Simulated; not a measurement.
# C3H12GaP: single points with varied inputs, part 2 of 2

Gaussian basis; the settings change from run to run. The steps go on from the part before.

**7. PBE/def2-TZVPD**

Options: charge -1, multiplicity 2, high accuracy.

Input file in.yaml:

```yaml
crystal:
  periodic: [false, false, false]
  atoms:
    - {symbol: C, position_ang: [-0.456394, 1.015169, -1.810885]}
    - {symbol: Ga, position_ang: [0.363499, -0.101007, -0.379755]}
    - {symbol: C, position_ang: [1.940063, 0.620673, 0.600382]}
    - {symbol: C, position_ang: [0.114713, -2.075487, -0.454778]}
    - {symbol: P, position_ang: [-1.440262, 0.393167, 1.501665]}
    - {symbol: H, position_ang: [0.154473, 0.947062, -2.716586]}
    - {symbol: H, position_ang: [-0.507696, 2.071235, -1.534450]}
    - {symbol: H, position_ang: [-1.462182, 0.678127, -2.073817]}
    - {symbol: H, position_ang: [1.830181, 1.681989, 0.836879]}
    - {symbol: H, position_ang: [2.134129, 0.078580, 1.529258]}
    - {symbol: H, position_ang: [2.832223, 0.519766, -0.025679]}
    - {symbol: H, position_ang: [0.335205, -2.557266, 0.501064]}
    - {symbol: H, position_ang: [0.800674, -2.498205, -1.195634]}
    - {symbol: H, position_ang: [-0.898118, -2.354192, -0.756077]}
    - {symbol: H, position_ang: [-2.538581, 1.238705, 1.229652]}
    - {symbol: H, position_ang: [-2.176011, -0.665886, 2.078155]}
    - {symbol: H, position_ang: [-1.044819, 1.007170, 2.710706]}
basis:
  gaussian: {orbitals: def2-TZVPD}
total_charge: -1
magnetization: {spin_polarized: true, initial_magnetization: 1}
hamiltonian: {xc: {name: PBE}}
accuracy: high
output: {forces: true}
```

Command:

```
$ dft run in.yaml --threads 4 --pin off --events-out ev --progress --plain --max-ram 11315MiB
```

What it wrote (excerpt; [...] marks lines left out):

```text
Functional definition: PBE
  name "PBE"
  cite "Perdew, Burke & Ernzerhof, Phys. Rev. Lett. 77, 3865 (1996) doi:10.1103/PhysRevLett.77.3865"
  parent pbe
[...]
5359 factors; integrals over basis functions are off by at most 7.2e-9 eV
[...]
mean field -64957.38919149 eV, -2387.1400230875 hartree, gradient 1.6e-8 eV, S^2 0.750230; 10 other end points of the search recorded, 0 dependent functions left out
[...]
reference -64957.38919717 eV, -2387.1400232961 hartree; 39, 38 occupied and 277, 278 virtual orbitals, 5359 factors
Total energy: -64957.38919717 eV, -2387.1400232961 hartree
Atom 0 at    -0.456394     1.015169    -1.810885 Å, force     0.067423    -0.032307    -0.035406 eV/Å
Atom 1 at     0.363499    -0.101007    -0.379755 Å, force    -0.231916     0.063383     0.241207 eV/Å
Atom 2 at     1.940063     0.620673     0.600382 Å, force     0.030960    -0.025527    -0.072648 eV/Å
[...]
Atom 7 at    -1.462182     0.678127    -2.073817 Å, force    -0.279257    -0.123938    -0.025252 eV/Å
Atom 8 at     1.830181     1.681989     0.836879 Å, force    -0.085141     0.289295     0.053617 eV/Å
Atom 9 at     2.134129     0.078580     1.529258 Å, force     0.002365    -0.172627     0.253643 eV/Å
Atom 10 at     2.832223     0.519766    -0.025679 Å, force     0.281983    -0.044920    -0.226317 eV/Å
Atom 11 at     0.335205    -2.557266     0.501064 Å, force     0.058617    -0.082677     0.289402 eV/Å
Atom 12 at     0.800674    -2.498205    -1.195634 Å, force     0.236633    -0.116646    -0.251804 eV/Å
Atom 13 at    -0.898118    -2.354192    -0.756077 Å, force    -0.297252    -0.024559    -0.072985 eV/Å
Atom 14 at    -2.538581     1.238705     1.229652 Å, force    -0.385821     0.312907    -0.141553 eV/Å
Atom 15 at    -2.176011    -0.665886     2.078155 Å, force    -0.246549    -0.414085     0.183222 eV/Å
Atom 16 at    -1.044819     1.007170     2.710706 Å, force     0.187370     0.227825     0.431032 eV/Å
Dipole moment:    -0.082262     0.023427     0.087549 e Å
```

Run time: 75 s. Hardware: 4 threads of Arm Neoverse V2, shared host; peak memory 3.6 GiB.

Largest force 0.576 eV/Å, ⟨S²⟩ 0.750.

**8. PBE0/def2-mTZVP**

This run has charge -1, multiplicity 2, D3(BJ) with three-body dispersion, high accuracy.

Changes to in.yaml since step 7:

```diff
@@ -21,6 +21,6 @@
 basis:
-  gaussian: {orbitals: def2-TZVPD}
+  gaussian: {orbitals: def2-mTZVP}
 total_charge: -1
 magnetization: {spin_polarized: true, initial_magnetization: 1}
-hamiltonian: {xc: {name: PBE}}
+hamiltonian: {xc: {name: PBE0}, dispersion: d3bjatm}
 accuracy: high
```

Launched as before.

What it wrote (excerpt; [...] marks lines left out):

```text
Functional definition: PBE0
  name "PBE0"
  cite "Adamo & Barone, J. Chem. Phys. 110, 6158 (1999) doi:10.1063/1.478522"
  cite "Perdew, Burke & Ernzerhof, Phys. Rev. Lett. 77, 3865 (1996) doi:10.1103/PhysRevLett.77.3865"
  parent pbe
[...]
3221 factors; integrals over basis functions are off by at most 1.2e-8 eV
[...]
mean field -64958.12177504 eV, -2387.1669450364 hartree, gradient 2.8e-8 eV, S^2 0.752513; 18 other end points of the search recorded, 0 dependent functions left out
[...]
reference -64958.12177905 eV, -2387.1669451837 hartree; 39, 38 occupied and 112, 113 virtual orbitals, 3221 factors
Total energy: -64958.45769932 eV, -2387.1792900260 hartree
Atom 0 at    -0.456394     1.015169    -1.810885 Å, force     0.275395     0.080353    -0.315947 eV/Å
Atom 1 at     0.363499    -0.101007    -0.379755 Å, force    -1.440969     0.002775     0.620338 eV/Å
[...]
Atom 7 at    -1.462182     0.678127    -2.073817 Å, force    -0.010415    -0.081638     0.208226 eV/Å
Atom 8 at     1.830181     1.681989     0.836879 Å, force    -0.052796     0.025525     0.055371 eV/Å
Atom 9 at     2.134129     0.078580     1.529258 Å, force    -0.047581     0.006191     0.063402 eV/Å
Atom 10 at     2.832223     0.519766    -0.025679 Å, force     0.147820     0.027194     0.001767 eV/Å
Atom 11 at     0.335205    -2.557266     0.501064 Å, force     0.006419    -0.055961     0.102824 eV/Å
Atom 12 at     0.800674    -2.498205    -1.195634 Å, force     0.194902    -0.247019    -0.154240 eV/Å
Atom 13 at    -0.898118    -2.354192    -0.756077 Å, force    -0.062429     0.195675     0.089456 eV/Å
Atom 14 at    -2.538581     1.238705     1.229652 Å, force     0.125254     0.100790     0.046015 eV/Å
Atom 15 at    -2.176011    -0.665886     2.078155 Å, force     0.143600     0.011671     0.091965 eV/Å
Atom 16 at    -1.044819     1.007170     2.710706 Å, force     0.710303     1.360696     2.761563 eV/Å
Dipole moment:     0.484806    -0.045373    -0.307173 e Å
```

It took 2.1 min on 4 threads of Arm Neoverse V2, shared host; peak memory 1.3 GiB.

Largest force 3.353 eV/Å, ⟨S²⟩ 0.753.

**9. r2SCAN50/cc-pVTZ**

Options: atoms shaken by 0.15 Å, D3(BJ) dispersion, relativity set to none.

Input file in.yaml:

```yaml
crystal:
  periodic: [false, false, false]
  atoms:
    - {symbol: C, position_ang: [-0.409890, 0.801347, -1.968936]}
    - {symbol: Ga, position_ang: [0.437368, -0.250820, -0.685257]}
    - {symbol: C, position_ang: [1.945618, 0.691480, 0.517671]}
    - {symbol: C, position_ang: [0.071544, -2.070574, -0.770823]}
    - {symbol: P, position_ang: [-1.505032, 0.380053, 1.561802]}
    - {symbol: H, position_ang: [0.084006, 1.144674, -2.825890]}
    - {symbol: H, position_ang: [-0.465444, 1.862165, -1.636357]}
    - {symbol: H, position_ang: [-1.363616, 0.616002, -1.978901]}
    - {symbol: H, position_ang: [1.838515, 1.861400, 0.787398]}
    - {symbol: H, position_ang: [2.093507, 0.078720, 1.387013]}
    - {symbol: H, position_ang: [3.037436, 0.458541, -0.238620]}
    - {symbol: H, position_ang: [0.145806, -2.582110, 0.473174]}
    - {symbol: H, position_ang: [0.863397, -2.498564, -1.258595]}
    - {symbol: H, position_ang: [-0.732409, -2.351328, -0.842106]}
    - {symbol: H, position_ang: [-2.455891, 1.177694, 1.116208]}
    - {symbol: H, position_ang: [-2.192755, -0.556826, 1.877039]}
    - {symbol: H, position_ang: [-1.237064, 1.059758, 2.457774]}
basis:
  gaussian: {orbitals: cc-pVTZ}
hamiltonian: {xc: {name: r2SCAN50}, dispersion: d3bj, pseudopotentials: {relativity: none}}
```

Same command.

What it wrote (excerpt; [...] marks lines left out):

```text
Warning: the engine holds no damping parameters fitted to this dispersion correction and functional, so the run takes those fitted to r2scan50 beside the three-body term, which d3bj leaves out (hamiltonian.dispersion, under Limitations)
Functional definition: r2SCAN50
  name "r2SCAN50"
  cite "Bursch, Neugebauer, Ehlert & Grimme, J. Chem. Phys. 156, 134105 (2022) doi:10.1063/5.0086040"
  cite "Furness, Kaplan, Ning, Perdew & Sun, J. Phys. Chem. Lett. 11, 8208 (2020) doi:10.1021/acs.jpclett.0c02405"
  cite "Furness, Kaplan, Ning, Perdew & Sun, J. Phys. Chem. Lett. 11, 9248 (2020) doi:10.1021/acs.jpclett.0c03077"
  parent r2scan
[...]
2059 factors; their error is unknown
[...]
mean field -64964.56245886 eV, -2387.4036358010 hartree, gradient 2.2e-5 eV, S^2 0.000000; 0 other end points of the search recorded, 0 dependent functions left out
reference -64964.56246805 eV, -2387.4036361390 hartree; 38, 38 occupied and 297, 297 virtual orbitals, 2059 factors
Total energy: -64964.71700238 eV, -2387.4093151709 hartree
```

Wall time 9.5 s (4 threads of Arm Neoverse V2, shared host); peak memory 1 GiB.

**10. r2SCANh/x2c-TZVPPall**

Set apart from the defaults: charge +1, multiplicity 2, D4 dispersion, high accuracy.

Input file in.yaml:

```yaml
crystal:
  periodic: [false, false, false]
  atoms:
    - {symbol: C, position_ang: [-0.456394, 1.015169, -1.810885]}
    - {symbol: Ga, position_ang: [0.363499, -0.101007, -0.379755]}
    - {symbol: C, position_ang: [1.940063, 0.620673, 0.600382]}
    - {symbol: C, position_ang: [0.114713, -2.075487, -0.454778]}
    - {symbol: P, position_ang: [-1.440262, 0.393167, 1.501665]}
    - {symbol: H, position_ang: [0.154473, 0.947062, -2.716586]}
    - {symbol: H, position_ang: [-0.507696, 2.071235, -1.534450]}
    - {symbol: H, position_ang: [-1.462182, 0.678127, -2.073817]}
    - {symbol: H, position_ang: [1.830181, 1.681989, 0.836879]}
    - {symbol: H, position_ang: [2.134129, 0.078580, 1.529258]}
    - {symbol: H, position_ang: [2.832223, 0.519766, -0.025679]}
    - {symbol: H, position_ang: [0.335205, -2.557266, 0.501064]}
    - {symbol: H, position_ang: [0.800674, -2.498205, -1.195634]}
    - {symbol: H, position_ang: [-0.898118, -2.354192, -0.756077]}
    - {symbol: H, position_ang: [-2.538581, 1.238705, 1.229652]}
    - {symbol: H, position_ang: [-2.176011, -0.665886, 2.078155]}
    - {symbol: H, position_ang: [-1.044819, 1.007170, 2.710706]}
basis:
  gaussian: {orbitals: x2c-TZVPPall}
total_charge: 1
magnetization: {spin_polarized: true, initial_magnetization: 1}
hamiltonian: {xc: {name: r2SCANh}, dispersion: d4}
accuracy: high
```

Same command.

What it wrote (excerpt; [...] marks lines left out):

```text
Functional definition: r2SCANh
  name "r2SCANh"
  cite "Bursch, Neugebauer, Ehlert & Grimme, J. Chem. Phys. 156, 134105 (2022) doi:10.1063/5.0086040"
  cite "Furness, Kaplan, Ning, Perdew & Sun, J. Phys. Chem. Lett. 11, 8208 (2020) doi:10.1021/acs.jpclett.0c02405"
  cite "Furness, Kaplan, Ning, Perdew & Sun, J. Phys. Chem. Lett. 11, 9248 (2020) doi:10.1021/acs.jpclett.0c03077"
  parent r2scan
[...]
6320 factors; integrals over basis functions are off by at most 1.2e-7 eV
[...]
mean field -65503.80562019 eV, -2407.2204564677 hartree, gradient 6.3e-8 eV, S^2 0.759843; 10 other end points of the search recorded, 0 dependent functions left out
reference -65503.80562381 eV, -2407.2204566009 hartree; 38, 37 occupied and 313, 314 virtual orbitals, 6320 factors
Total energy: -65503.90493915 eV, -2407.2241063723 hartree
Relativity: scalar
```

Run time: 6.5 min. Hardware: 4 threads of Arm Neoverse V2, shared host; peak memory 5.3 GiB.

⟨S²⟩ 0.760.

**11. The runs in one table**

| level | charge | multiplicity | geometry | functions | energy (eV) | time |
| --- | --- | --- | --- | --- | --- | --- |
| B2PLYP/STO-3G | 0 | 1 | relaxed | 54 | -64194.460 | 2.9 s |
| wB97X/def2-mTZVPP | 0 | 1 | relaxed | 180 | -64975.352 | 8 s |
| CAM-B3LYP/aug-cc-pVDZ | 0 | 1 | relaxed | 240 | -64974.512 | 13 s |
| B3LYP/cc-pVTZ | 0 | 1 | shaken | 335 | -64976.282 | 5.5 s |
| revPBE0/ANO-RCC-VTZP | 0 | 1 | shaken | 335 | -65511.201 | 13 s |
| PBE/def2-TZVPD | -1 | 2 | relaxed | 316 | -64957.389 | 75 s |
| PBE0/def2-mTZVP | -1 | 2 | relaxed | 151 | -64958.458 | 2.1 min |
| r2SCAN50/cc-pVTZ | 0 | 1 | shaken | 335 | -64964.717 | 9.5 s |
| r2SCANh/x2c-TZVPPall | 1 | 2 | relaxed | 351 | -65503.905 | 6.5 min |

**12. Outcome**

What follows sums up all 2 parts.

| quantity | value |
| --- | --- |
| runs | 9 |
| quickest | B2PLYP/STO-3G, 2.9 s |
| slowest | r2SCANh/x2c-TZVPPall, 6.5 min |
| spread of total energies, same state and geometry | 780.9 eV |
| dipole, same state and geometry | 3.22 to 3.32 D |

r2SCANh/x2c-TZVPPall took 137 times as long as B2PLYP/STO-3G. The jobs differ in tasks and options as well as level. Total energies at one charge and spin differ by 781 eV between levels, so only differences within one level mean anything. At the PBE0-D4/def2-TZVP geometry and in the same state, the sound runs without point charges leave forces up to 0.33 eV/Å (wB97X/def2-mTZVPP).
